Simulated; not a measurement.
**AlGaH (doublet): B3LYP, CAM-B3LYP over a scan of the distance Al1–Ga2, 6-31G**

Aim: run AlGaH (doublet) with these functionals over a scan of the distance Al1–Ga2, and hold them against the top wave-function level at the same points.

Program: an electronic-structure code, Gaussian basis. Level of theory: 6-31G, all electrons in the functionals. These are calculated values, not measurements.

The runs, in order: B3LYP, CAM-B3LYP, at 2.103 Å; 2.400 Å; 2.671 Å; 2.954 Å; 3.202 Å; 3.735 Å; 4.197 Å; 4.874 Å; 5.762 Å; 7.322 Å; 8.916 Å.

15 further runs of the same task are left out: 14 that didn't finish, 1 set aside as unsound or not needed.

### 1 The geometry

The geometry derives from a PBE0/def2-TZVP stationary point (not a proven minimum). One bond is set to the value named and the two fragments are kept rigid. No spin-orbit coupling is included. The filled d shell of Ga may be among the frozen orbitals whatever the setting's name suggests; the logs give the count.

3 atoms, charge 0, spin multiplicity 2.

Atoms are counted from 1 here; the program's logs count them from 0.

Bond lengths: Al1–Ga2 2.671 Å, Al1–H3 1.622 Å. Angles: Ga2–Al1–H3 180.0°.

No dispersion term is added. B3LYP takes the VWN-RPA correlation.

The geometry shown and the zero of energy belong to the point 2.671 Å. The yardstick, FCI, and other wave-function levels (R restricted, U unrestricted, valence and pair active spaces) come from earlier runs.

### 2 B3LYP, 2.103 Å

Contents of in.yaml:

```yaml
crystal:
  periodic: [false, false, false]
  atoms:
    - {symbol: Al, position_ang: [0.000000, 0.000000, 0.160400]}
    - {symbol: Ga, position_ang: [0.000000, 0.000000, -1.942600]}
    - {symbol: H, position_ang: [0.000000, 0.000000, 1.782200]}
basis:
  gaussian: {orbitals: 6-31G}
magnetization: {spin_polarized: true, initial_magnetization: 1}
hamiltonian: {xc: {name: B3LYP}}
```

Launch:

```console
> dft run in.yaml --threads 1 --pin off --events-out ev --progress --plain --max-ram 2393MiB
```

Output:

```text
Functional definition: B3LYP
  name "B3LYP"
  cite "Stephens, Devlin, Chabalowski & Frisch, J. Phys. Chem. 98, 11623 (1994) doi:10.1021/j100096a001"
  cite "Becke, Phys. Rev. A 38, 3098 (1988) doi:10.1103/PhysRevA.38.3098"
  cite "Lee, Yang & Parr, Phys. Rev. B 37, 785 (1988) doi:10.1103/PhysRevB.37.785"
  cite "Vosko, Wilk & Nusair, Can. J. Phys. 58, 1200 (1980) doi:10.1139/p80-159"
  parameter a0 = 0.2
  parameter ax = 0.72
  parameter ac = 0.81
  exchange = (1 - a0 - ax)*slater_x + ax*b88_x + a0*exact_x
  correlation = (1 - ac)*vwn_rpa_c + ac*lyp_c
420 factors; integrals over basis functions are off by at most 1.4e-4 eV
mean field evaluation 1: about -58979.3065 eV, gradient 7.7e0 eV
mean field evaluation 2: about -58979.5762 eV, gradient 5.3e0 eV
mean field evaluation 4: about -58979.6586 eV, gradient 1.5e-1 eV
mean field evaluation 8: about -58979.6625 eV, gradient 9.9e-3 eV
mean field evaluation 16: about -58979.7004 eV, gradient 3.8e-1 eV
mean field evaluation 32: about -58979.6519 eV, gradient 1.5e0 eV
mean field evaluation 64: about -58979.6625 eV, gradient 6.7e-3 eV
mean field evaluation 96: about -58979.7002 eV, gradient 3.9e-1 eV
mean field evaluation 128: about -58979.1564 eV, gradient 3.2e0 eV
mean field -58979.74824550 eV, -2167.4657701127 hartree, gradient 3.2e-5 eV, S^2 1.312243; 21 other end points of the search recorded, 0 dependent functions left out
reference -58979.74844313 eV, -2167.4657773758 hartree; 23, 22 occupied and 21, 22 virtual orbitals, 420 factors
Total energy: -58979.74844313 eV, -2167.4657773758 hartree
```

It took 11 s on 1 thread of Arm Neoverse V2, shared host.

From the report: ⟨S²⟩ of the determinant 1.312 (pure doublet: 0.75). The determinant is far from a pure spin state, so its energy mixes those of several spin states (harmless only where they are near-degenerate, as at dissociation).

### 3 B3LYP, 2.400 Å

Contents of in.yaml:

```yaml
crystal:
  periodic: [false, false, false]
  atoms:
    - {symbol: Al, position_ang: [0.000000, 0.000000, 0.259400]}
    - {symbol: Ga, position_ang: [0.000000, 0.000000, -2.140600]}
    - {symbol: H, position_ang: [0.000000, 0.000000, 1.881200]}
basis:
  gaussian: {orbitals: 6-31G}
magnetization: {spin_polarized: true, initial_magnetization: 1}
hamiltonian: {xc: {name: B3LYP}}
```

Same command.

Output, cut to the lines that bear on the results:

```text
Functional definition: B3LYP
  name "B3LYP"
  cite "Stephens, Devlin, Chabalowski & Frisch, J. Phys. Chem. 98, 11623 (1994) doi:10.1021/j100096a001"
  cite "Becke, Phys. Rev. A 38, 3098 (1988) doi:10.1103/PhysRevA.38.3098"
  cite "Lee, Yang & Parr, Phys. Rev. B 37, 785 (1988) doi:10.1103/PhysRevB.37.785"
  cite "Vosko, Wilk & Nusair, Can. J. Phys. 58, 1200 (1980) doi:10.1139/p80-159"
[...]
420 factors; integrals over basis functions are off by at most 1.5e-4 eV
[...]
mean field -58980.94071428 eV, -2167.5095925324 hartree, gradient 1.4e-5 eV, S^2 0.751401; 3 other end points of the search recorded, 0 dependent functions left out
reference -58980.94091755 eV, -2167.5096000023 hartree; 23, 22 occupied and 21, 22 virtual orbitals, 420 factors
Total energy: -58980.94091755 eV, -2167.5096000023 hartree
```

It took 3 s on 1 thread of Arm Neoverse V2, shared host.

From the report: ⟨S²⟩ of the determinant 0.751 (pure doublet: 0.75).

### 4 B3LYP, 2.671 Å

Contents of in.yaml:

```yaml
crystal:
  periodic: [false, false, false]
  atoms:
    - {symbol: Al, position_ang: [0.000000, 0.000000, 0.349567]}
    - {symbol: Ga, position_ang: [0.000000, 0.000000, -2.320933]}
    - {symbol: H, position_ang: [0.000000, 0.000000, 1.971367]}
basis:
  gaussian: {orbitals: 6-31G}
magnetization: {spin_polarized: true, initial_magnetization: 1}
hamiltonian: {xc: {name: B3LYP}}
```

The command is unchanged.

Output, cut to the lines that bear on the results:

```text
Functional definition: B3LYP
  name "B3LYP"
  cite "Stephens, Devlin, Chabalowski & Frisch, J. Phys. Chem. 98, 11623 (1994) doi:10.1021/j100096a001"
  cite "Becke, Phys. Rev. A 38, 3098 (1988) doi:10.1103/PhysRevA.38.3098"
  cite "Lee, Yang & Parr, Phys. Rev. B 37, 785 (1988) doi:10.1103/PhysRevB.37.785"
  cite "Vosko, Wilk & Nusair, Can. J. Phys. 58, 1200 (1980) doi:10.1139/p80-159"
[...]
420 factors; integrals over basis functions are off by at most 2.1e-4 eV
[...]
mean field -58981.24819814 eV, -2167.5208923555 hartree, gradient 2.3e-5 eV, S^2 0.751179; 2 other end points of the search recorded, 0 dependent functions left out
reference -58981.24840570 eV, -2167.5208999834 hartree; 23, 22 occupied and 21, 22 virtual orbitals, 420 factors
Total energy: -58981.24840570 eV, -2167.5208999834 hartree
```

It took 2.1 s on 1 thread of Arm Neoverse V2, shared host.

From the report: ⟨S²⟩ of the determinant 0.751 (pure doublet: 0.75).

### 5 B3LYP, 2.954 Å

Contents of in.yaml:

```yaml
crystal:
  periodic: [false, false, false]
  atoms:
    - {symbol: Al, position_ang: [0.000000, 0.000000, 0.444067]}
    - {symbol: Ga, position_ang: [0.000000, 0.000000, -2.509933]}
    - {symbol: H, position_ang: [0.000000, 0.000000, 2.065867]}
basis:
  gaussian: {orbitals: 6-31G}
magnetization: {spin_polarized: true, initial_magnetization: 1}
hamiltonian: {xc: {name: B3LYP}}
```

Launched as before.

Output, cut to the lines that bear on the results:

```text
Functional definition: B3LYP
  name "B3LYP"
  cite "Stephens, Devlin, Chabalowski & Frisch, J. Phys. Chem. 98, 11623 (1994) doi:10.1021/j100096a001"
  cite "Becke, Phys. Rev. A 38, 3098 (1988) doi:10.1103/PhysRevA.38.3098"
  cite "Lee, Yang & Parr, Phys. Rev. B 37, 785 (1988) doi:10.1103/PhysRevB.37.785"
  cite "Vosko, Wilk & Nusair, Can. J. Phys. 58, 1200 (1980) doi:10.1139/p80-159"
[...]
420 factors; integrals over basis functions are off by at most 3.2e-4 eV
[...]
mean field -58981.19671184 eV, -2167.5190002690 hartree, gradient 3.9e-5 eV, S^2 0.750804; 1 other end points of the search recorded, 0 dependent functions left out
reference -58981.19692330 eV, -2167.5190080402 hartree; 23, 22 occupied and 21, 22 virtual orbitals, 420 factors
Total energy: -58981.19692330 eV, -2167.5190080402 hartree
```

Run time: 2 s. Hardware: 1 thread of Arm Neoverse V2, shared host.

From the report: ⟨S²⟩ of the determinant 0.751 (pure doublet: 0.75).

From 2.671 Å: +0.051 eV.

### 6 B3LYP, 3.202 Å

Contents of in.yaml:

```yaml
crystal:
  periodic: [false, false, false]
  atoms:
    - {symbol: Al, position_ang: [0.000000, 0.000000, 0.526733]}
    - {symbol: Ga, position_ang: [0.000000, 0.000000, -2.675267]}
    - {symbol: H, position_ang: [0.000000, 0.000000, 2.148533]}
basis:
  gaussian: {orbitals: 6-31G}
magnetization: {spin_polarized: true, initial_magnetization: 1}
hamiltonian: {xc: {name: B3LYP}}
```

Same command.

Output, cut to the lines that bear on the results:

```text
Functional definition: B3LYP
  name "B3LYP"
  cite "Stephens, Devlin, Chabalowski & Frisch, J. Phys. Chem. 98, 11623 (1994) doi:10.1021/j100096a001"
  cite "Becke, Phys. Rev. A 38, 3098 (1988) doi:10.1103/PhysRevA.38.3098"
  cite "Lee, Yang & Parr, Phys. Rev. B 37, 785 (1988) doi:10.1103/PhysRevB.37.785"
  cite "Vosko, Wilk & Nusair, Can. J. Phys. 58, 1200 (1980) doi:10.1139/p80-159"
[...]
420 factors; integrals over basis functions are off by at most 3.8e-4 eV
[...]
mean field -58981.02983294 eV, -2167.5128675825 hartree, gradient 2.5e-5 eV, S^2 0.750467; 4 other end points of the search recorded, 0 dependent functions left out
reference -58981.03004759 eV, -2167.5128754710 hartree; 23, 22 occupied and 21, 22 virtual orbitals, 420 factors
Total energy: -58981.03004759 eV, -2167.5128754710 hartree
```

Wall time 2.2 s (1 thread of Arm Neoverse V2, shared host).

From the report: ⟨S²⟩ of the determinant 0.750 (pure doublet: 0.75).

From 2.671 Å: +0.218 eV.

### 7 B3LYP, 3.735 Å

Contents of in.yaml:

```yaml
crystal:
  periodic: [false, false, false]
  atoms:
    - {symbol: Al, position_ang: [0.000000, 0.000000, 0.704400]}
    - {symbol: Ga, position_ang: [0.000000, 0.000000, -3.030600]}
    - {symbol: H, position_ang: [0.000000, 0.000000, 2.326200]}
basis:
  gaussian: {orbitals: 6-31G}
magnetization: {spin_polarized: true, initial_magnetization: 1}
hamiltonian: {xc: {name: B3LYP}}
```

The command is unchanged.

Output, cut to the lines that bear on the results:

```text
Functional definition: B3LYP
  name "B3LYP"
  cite "Stephens, Devlin, Chabalowski & Frisch, J. Phys. Chem. 98, 11623 (1994) doi:10.1021/j100096a001"
  cite "Becke, Phys. Rev. A 38, 3098 (1988) doi:10.1103/PhysRevA.38.3098"
  cite "Lee, Yang & Parr, Phys. Rev. B 37, 785 (1988) doi:10.1103/PhysRevB.37.785"
  cite "Vosko, Wilk & Nusair, Can. J. Phys. 58, 1200 (1980) doi:10.1139/p80-159"
[...]
420 factors; integrals over basis functions are off by at most 4.4e-4 eV
[...]
mean field -58980.64944817 eV, -2167.4988887001 hartree, gradient 3.5e-5 eV, S^2 0.750244; 14 other end points of the search recorded, 0 dependent functions left out
reference -58980.64967123 eV, -2167.4988968973 hartree; 23, 22 occupied and 21, 22 virtual orbitals, 420 factors
Total energy: -58980.64967123 eV, -2167.4988968973 hartree
```

Wall time 7 s (1 thread of Arm Neoverse V2, shared host).

From the report: ⟨S²⟩ of the determinant 0.750 (pure doublet: 0.75).

From 2.671 Å: +0.599 eV.

### 8 B3LYP, 4.197 Å

Contents of in.yaml:

```yaml
crystal:
  periodic: [false, false, false]
  atoms:
    - {symbol: Al, position_ang: [0.000000, 0.000000, 0.858400]}
    - {symbol: Ga, position_ang: [0.000000, 0.000000, -3.338600]}
    - {symbol: H, position_ang: [0.000000, 0.000000, 2.480200]}
basis:
  gaussian: {orbitals: 6-31G}
magnetization: {spin_polarized: true, initial_magnetization: 1}
hamiltonian: {xc: {name: B3LYP}}
```

Same command.

Output, cut to the lines that bear on the results:

```text
Functional definition: B3LYP
  name "B3LYP"
  cite "Stephens, Devlin, Chabalowski & Frisch, J. Phys. Chem. 98, 11623 (1994) doi:10.1021/j100096a001"
  cite "Becke, Phys. Rev. A 38, 3098 (1988) doi:10.1103/PhysRevA.38.3098"
  cite "Lee, Yang & Parr, Phys. Rev. B 37, 785 (1988) doi:10.1103/PhysRevB.37.785"
  cite "Vosko, Wilk & Nusair, Can. J. Phys. 58, 1200 (1980) doi:10.1139/p80-159"
[...]
420 factors; integrals over basis functions are off by at most 4.6e-4 eV
[...]
mean field -58980.44130208 eV, -2167.4912394724 hartree, gradient 8.2e-6 eV, S^2 0.750194; 11 other end points of the search recorded, 0 dependent functions left out
reference -58980.44153133 eV, -2167.4912478972 hartree; 23, 22 occupied and 21, 22 virtual orbitals, 420 factors
Total energy: -58980.44153133 eV, -2167.4912478972 hartree
```

Run time: 5.5 s. Hardware: 1 thread of Arm Neoverse V2, shared host.

From the report: ⟨S²⟩ of the determinant 0.750 (pure doublet: 0.75).

From 2.671 Å: +0.807 eV.

### 9 B3LYP, 4.874 Å

Contents of in.yaml:

```yaml
crystal:
  periodic: [false, false, false]
  atoms:
    - {symbol: Al, position_ang: [0.000000, 0.000000, 1.084067]}
    - {symbol: Ga, position_ang: [0.000000, 0.000000, -3.789933]}
    - {symbol: H, position_ang: [0.000000, 0.000000, 2.705867]}
basis:
  gaussian: {orbitals: 6-31G}
magnetization: {spin_polarized: true, initial_magnetization: 1}
hamiltonian: {xc: {name: B3LYP}}
```

Launched as before.

Output, cut to the lines that bear on the results:

```text
Functional definition: B3LYP
  name "B3LYP"
  cite "Stephens, Devlin, Chabalowski & Frisch, J. Phys. Chem. 98, 11623 (1994) doi:10.1021/j100096a001"
  cite "Becke, Phys. Rev. A 38, 3098 (1988) doi:10.1103/PhysRevA.38.3098"
  cite "Lee, Yang & Parr, Phys. Rev. B 37, 785 (1988) doi:10.1103/PhysRevB.37.785"
  cite "Vosko, Wilk & Nusair, Can. J. Phys. 58, 1200 (1980) doi:10.1139/p80-159"
[...]
422 factors; integrals over basis functions are off by at most 3.8e-4 eV
[...]
mean field -58980.30653870 eV, -2167.4862870097 hartree, gradient 8.1e-6 eV, S^2 0.750100; 9 other end points of the search recorded, 0 dependent functions left out
reference -58980.30677584 eV, -2167.4862957242 hartree; 23, 22 occupied and 21, 22 virtual orbitals, 422 factors
Total energy: -58980.30677584 eV, -2167.4862957242 hartree
```

Run time: 5 s. Hardware: 1 thread of Arm Neoverse V2, shared host.

From the report: ⟨S²⟩ of the determinant 0.750 (pure doublet: 0.75).

From 2.671 Å: +0.942 eV.

### 10 B3LYP, 5.762 Å

Contents of in.yaml:

```yaml
crystal:
  periodic: [false, false, false]
  atoms:
    - {symbol: Al, position_ang: [0.000000, 0.000000, 1.380067]}
    - {symbol: Ga, position_ang: [0.000000, 0.000000, -4.381933]}
    - {symbol: H, position_ang: [0.000000, 0.000000, 3.001867]}
basis:
  gaussian: {orbitals: 6-31G}
magnetization: {spin_polarized: true, initial_magnetization: 1}
hamiltonian: {xc: {name: B3LYP}}
```

Launched as before.

Output, cut to the lines that bear on the results:

```text
Functional definition: B3LYP
  name "B3LYP"
  cite "Stephens, Devlin, Chabalowski & Frisch, J. Phys. Chem. 98, 11623 (1994) doi:10.1021/j100096a001"
  cite "Becke, Phys. Rev. A 38, 3098 (1988) doi:10.1103/PhysRevA.38.3098"
  cite "Lee, Yang & Parr, Phys. Rev. B 37, 785 (1988) doi:10.1103/PhysRevB.37.785"
  cite "Vosko, Wilk & Nusair, Can. J. Phys. 58, 1200 (1980) doi:10.1139/p80-159"
[...]
422 factors; integrals over basis functions are off by at most 4.2e-4 eV
[...]
mean field -58980.25765105 eV, -2167.4844904215 hartree, gradient 3.1e-6 eV, S^2 0.750059; 10 other end points of the search recorded, 0 dependent functions left out
reference -58980.25790098 eV, -2167.4844996062 hartree; 23, 22 occupied and 21, 22 virtual orbitals, 422 factors
Total energy: -58980.25790098 eV, -2167.4844996062 hartree
```

Wall time 6.5 s (1 thread of Arm Neoverse V2, shared host).

From the report: ⟨S²⟩ of the determinant 0.750 (pure doublet: 0.75).

From 2.671 Å: +0.991 eV.

### 11 B3LYP, 7.322 Å

Contents of in.yaml:

```yaml
crystal:
  periodic: [false, false, false]
  atoms:
    - {symbol: Al, position_ang: [0.000000, 0.000000, -1.900067]}
    - {symbol: Ga, position_ang: [0.000000, 0.000000, 5.421933]}
    - {symbol: H, position_ang: [0.000000, 0.000000, -3.521867]}
basis:
  gaussian: {orbitals: 6-31G}
magnetization: {spin_polarized: true, initial_magnetization: 1}
hamiltonian: {xc: {name: B3LYP}}
```

The command is unchanged.

Output, cut to the lines that bear on the results:

```text
Functional definition: B3LYP
  name "B3LYP"
  cite "Stephens, Devlin, Chabalowski & Frisch, J. Phys. Chem. 98, 11623 (1994) doi:10.1021/j100096a001"
  cite "Becke, Phys. Rev. A 38, 3098 (1988) doi:10.1103/PhysRevA.38.3098"
  cite "Lee, Yang & Parr, Phys. Rev. B 37, 785 (1988) doi:10.1103/PhysRevB.37.785"
  cite "Vosko, Wilk & Nusair, Can. J. Phys. 58, 1200 (1980) doi:10.1139/p80-159"
[...]
423 factors; integrals over basis functions are off by at most 3.8e-4 eV
[...]
mean field -58980.24324645 eV, -2167.4839610624 hartree, gradient 8.8e-7 eV, S^2 0.750048; 9 other end points of the search recorded, 0 dependent functions left out
reference -58980.24351756 eV, -2167.4839710253 hartree; 23, 22 occupied and 21, 22 virtual orbitals, 423 factors
Total energy: -58980.24351756 eV, -2167.4839710253 hartree
```

Wall time 7.5 s (1 thread of Arm Neoverse V2, shared host).

From the report: ⟨S²⟩ of the determinant 0.750 (pure doublet: 0.75).

From 2.671 Å: +1.005 eV.

### 12 B3LYP, 8.916 Å

Contents of in.yaml:

```yaml
crystal:
  periodic: [false, false, false]
  atoms:
    - {symbol: Al, position_ang: [0.000000, 0.000000, 2.431400]}
    - {symbol: Ga, position_ang: [0.000000, 0.000000, -6.484600]}
    - {symbol: H, position_ang: [0.000000, 0.000000, 4.053200]}
basis:
  gaussian: {orbitals: 6-31G}
magnetization: {spin_polarized: true, initial_magnetization: 1}
hamiltonian: {xc: {name: B3LYP}}
```

The command is unchanged.

Output, cut to the lines that bear on the results:

```text
Functional definition: B3LYP
  name "B3LYP"
  cite "Stephens, Devlin, Chabalowski & Frisch, J. Phys. Chem. 98, 11623 (1994) doi:10.1021/j100096a001"
  cite "Becke, Phys. Rev. A 38, 3098 (1988) doi:10.1103/PhysRevA.38.3098"
  cite "Lee, Yang & Parr, Phys. Rev. B 37, 785 (1988) doi:10.1103/PhysRevB.37.785"
  cite "Vosko, Wilk & Nusair, Can. J. Phys. 58, 1200 (1980) doi:10.1139/p80-159"
[...]
423 factors; integrals over basis functions are off by at most 1.6e-4 eV
[...]
mean field -58980.24026601 eV, -2167.4838515332 hartree, gradient 1.2e-6 eV, S^2 0.750047; 10 other end points of the search recorded, 0 dependent functions left out
reference -58980.24055593 eV, -2167.4838621875 hartree; 23, 22 occupied and 21, 22 virtual orbitals, 423 factors
Total energy: -58980.24055593 eV, -2167.4838621875 hartree
```

It took 8 s on 1 thread of Arm Neoverse V2, shared host.

From the report: ⟨S²⟩ of the determinant 0.750 (pure doublet: 0.75).

From 2.671 Å: +1.008 eV.

### 13 CAM-B3LYP, 2.103 Å

Contents of in.yaml:

```yaml
crystal:
  periodic: [false, false, false]
  atoms:
    - {symbol: Al, position_ang: [0.000000, 0.000000, 0.160400]}
    - {symbol: Ga, position_ang: [0.000000, 0.000000, -1.942600]}
    - {symbol: H, position_ang: [0.000000, 0.000000, 1.782200]}
basis:
  gaussian: {orbitals: 6-31G}
magnetization: {spin_polarized: true, initial_magnetization: 1}
hamiltonian: {xc: {name: CAM-B3LYP}}
```

Same command.

Output, cut to the lines that bear on the results:

```text
Functional definition: CAM-B3LYP
  name "CAM-B3LYP"
  cite "Yanai, Tew & Handy, Chem. Phys. Lett. 393, 51 (2004) doi:10.1016/j.cplett.2004.06.011"
  cite "Iikura, Tsuneda, Yanai & Hirao, J. Chem. Phys. 115, 3540 (2001) doi:10.1063/1.1383587"
  cite "Becke, Phys. Rev. A 38, 3098 (1988) doi:10.1103/PhysRevA.38.3098"
  cite "Lee, Yang & Parr, Phys. Rev. B 37, 785 (1988) doi:10.1103/PhysRevB.37.785"
  cite "Vosko, Wilk & Nusair, Can. J. Phys. 58, 1200 (1980) doi:10.1139/p80-159"
[...]
  # Exact exchange under (alpha + beta erf(omega r))/r, Becke's under what is left of 1/r.
[...]
420 factors; integrals over basis functions are off by at most 1.4e-4 eV
156 factors; integrals over basis functions are off by at most 2.2e-5 eV
[...]
mean field -58980.82406710 eV, -2167.5053058275 hartree, gradient 1.9e-5 eV, S^2 1.294015; 11 other end points of the search recorded, 0 dependent functions left out
reference -58980.82416270 eV, -2167.5053093406 hartree; 23, 22 occupied and 21, 22 virtual orbitals, 420 factors
Total energy: -58980.82416270 eV, -2167.5053093406 hartree
```

Run time: 7 s. Hardware: 1 thread of Arm Neoverse V2, shared host.

From the report: ⟨S²⟩ of the determinant 1.294 (pure doublet: 0.75). The determinant is far from a pure spin state, so its energy mixes those of several spin states (harmless only where they are near-degenerate, as at dissociation).

### 14 CAM-B3LYP, 2.400 Å

Contents of in.yaml:

```yaml
crystal:
  periodic: [false, false, false]
  atoms:
    - {symbol: Al, position_ang: [0.000000, 0.000000, 0.259400]}
    - {symbol: Ga, position_ang: [0.000000, 0.000000, -2.140600]}
    - {symbol: H, position_ang: [0.000000, 0.000000, 1.881200]}
basis:
  gaussian: {orbitals: 6-31G}
magnetization: {spin_polarized: true, initial_magnetization: 1}
hamiltonian: {xc: {name: CAM-B3LYP}}
```

Launched as before.

Output, cut to the lines that bear on the results:

```text
Functional definition: CAM-B3LYP
  name "CAM-B3LYP"
  cite "Yanai, Tew & Handy, Chem. Phys. Lett. 393, 51 (2004) doi:10.1016/j.cplett.2004.06.011"
  cite "Iikura, Tsuneda, Yanai & Hirao, J. Chem. Phys. 115, 3540 (2001) doi:10.1063/1.1383587"
  cite "Becke, Phys. Rev. A 38, 3098 (1988) doi:10.1103/PhysRevA.38.3098"
  cite "Lee, Yang & Parr, Phys. Rev. B 37, 785 (1988) doi:10.1103/PhysRevB.37.785"
  cite "Vosko, Wilk & Nusair, Can. J. Phys. 58, 1200 (1980) doi:10.1139/p80-159"
[...]
  # Exact exchange under (alpha + beta erf(omega r))/r, Becke's under what is left of 1/r.
[...]
420 factors; integrals over basis functions are off by at most 1.5e-4 eV
156 factors; integrals over basis functions are off by at most 2.8e-5 eV
[...]
mean field -58981.96424040 eV, -2167.5472064235 hartree, gradient 3.0e-6 eV, S^2 0.751828; 2 other end points of the search recorded, 0 dependent functions left out
reference -58981.96433888 eV, -2167.5472100424 hartree; 23, 22 occupied and 21, 22 virtual orbitals, 420 factors
Total energy: -58981.96433888 eV, -2167.5472100424 hartree
```

Run time: 2.6 s. Hardware: 1 thread of Arm Neoverse V2, shared host.

From the report: ⟨S²⟩ of the determinant 0.752 (pure doublet: 0.75).

[end of part 1 of 2]
